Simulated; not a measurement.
**GaAs (F-43m): exact exchange against the cheap answer**

Aim: see how the gap and pressure of GaAs (F-43m) move with the amount and range of exact exchange, and what each run costs.

Program: an electronic-structure code. Level of theory: DFT at several levels, plane waves, PAW. These are calculated values, not measurements.

### 1 Starting point

The structure is cubic, space group F-43m (No. 216). The conventional cell has a = 5.654 Å, b = 5.654 Å, c = 5.654 Å, α = 90.00°, β = 90.00°, γ = 90.00°. Ga (site symmetry -43m) has 4 As at 2.45 Å in its first shell of neighbours. As (site symmetry -43m) has 4 Ga at 2.45 Å in its first shell of neighbours.

Coordinates:

```cif
data_structure
_symmetry_space_group_name_H-M 'P 1'
_symmetry_Int_Tables_number 1
_cell_length_a 3.9978
_cell_length_b 3.9978
_cell_length_c 3.9978
_cell_angle_alpha 60.000
_cell_angle_beta 60.000
_cell_angle_gamma 60.000
_cell_volume 45.18
loop_
_atom_site_label
_atom_site_type_symbol
_atom_site_fract_x
_atom_site_fract_y
_atom_site_fract_z
_atom_site_occupancy
Ga1 Ga 0.00000 0.00000 0.00000 1
As1 As 0.75000 0.75000 0.75000 1
```

At PBE, an earlier run found 3.27 GPa for this cell of 22.590 Å³/atom (8×8×8 mesh), mesh gap 0.52 eV. The cell is compressed at this level.

The cell stays fixed from here on.

Levels to run, all on a 4×4×4 mesh: PBE; PBE0 form (fraction 1/ε∞); HSE06 form (screening 0.1 Å⁻¹); ωPBEh; CAM-B3LYP. Hardware: 4 threads of Arm Neoverse V1, shared host.

### 2 PBE

input.yaml reads:

```yaml
crystal:
  lattice:
    - [0.0, 2.8268505379, 2.8268505379]
    - [2.8268505379, 0.0, 2.8268505379]
    - [2.8268505379, 2.8268505379, 0.0]
  atoms:
    - { symbol: Ga, position: [0.0, 0.0, 0.0] }
    - { symbol: As, position: [0.75, 0.75, 0.75] }
basis:
  ecutwfc: 420
  ecutrho_ratio: 4
kpoints:
  mp_grid: { grid: [4, 4, 4] }
hamiltonian:
  xc: pbe
scf:
  occupations: { method: gaussian, width: 0.05 }
output:
  forces: true
  stress: true
  eigenvalues: true
  populations: true
  write_density: true
  write_potential: true
  elf: true
  volumetric_format: npy
```

Started as:

```
$ dft run input.yaml --threads 4 --pin off --max-ram 8192MiB --backend cpu --events-out ev --progress --plain --runs-dir out
```

The runs that follow: PBE0 form (fraction 1/ε∞); HSE06 form (screening 0.1 Å⁻¹); ωPBEh; CAM-B3LYP.

What does the calculation give? Wanted: for each run, exact exchange; change of gap; pressure.

As calculated:

| level | exact exchange | gap on the mesh (eV) | change of gap (eV) | pressure (GPa) | wall time | CPU time |
| --- | --- | --- | --- | --- | --- | --- |
| PBE | 0.00 | 0.50 | 0 | 3.5 | 0.56 s | 1.5 s |
| PBE0 form (fraction 1/ε∞) | 0.07 | 0.96 | +0.46 | 2.8 | 13 s | 42 s |
| HSE06 form (screening 0.1 Å⁻¹) | 0.25 | 1.77 | +1.27 | 1.2 | 7 s | 23 s |
| ωPBEh | 0.25 | 1.37 | +0.87 | 1.7 | 6.8 s | 23 s |
| CAM-B3LYP | by range | 3.85 | +3.34 | 1.0 | 8.8 s | 28 s |

Changes count from PBE. Times are on 4 threads of Arm Neoverse V1, shared host; the hybrid runs also made densities of states.

Against 0.50 eV at PBE, the runs with exact exchange give 0.96 (PBE0 form (fraction 1/ε∞)) to 3.85 eV (CAM-B3LYP). The pressure spans 1.0 to 3.5 GPa, negative where a level wants a smaller cell on this coarse mesh, whose own error is in all of them. The median run with exact exchange took 17 times the CPU time of the cheap one. Measured gap of GaAs: 1.418 eV (direct; 300 K; “Evidence of valence band perturbations in GaAsN/GaAs(001): A combined variable-angle spectroscopic ellipsometry and modulated photoreflectance investigation”, 2008, arxiv:0805.2212). This calculation gives 3.85 eV (+171.3 %). So large a miss can be the level of theory's own, or it may mean another phase, state or a wrong row. 3 values of this kind are on record (1.412 to 1.51 eV); this one was drawn at random among those near their median, those with a stated uncertainty first. That is the widest gap here, from CAM-B3LYP, over a coarse mesh. Gaps are over this coarse mesh alone, and total energies of different levels can't be compared. The program warned that the SCF threshold is loose for the stress of this hybrid run.

**Sources of the measured values.**

“Evidence of valence band perturbations in GaAsN/GaAs(001): A combined variable-angle spectroscopic ellipsometry and modulated photoreflectance investigation”, 2008, arxiv:0805.2212 reports, for a bulk crystal of GaAs at 300 K: band gap 1.418 ± 0.005 eV (direct).
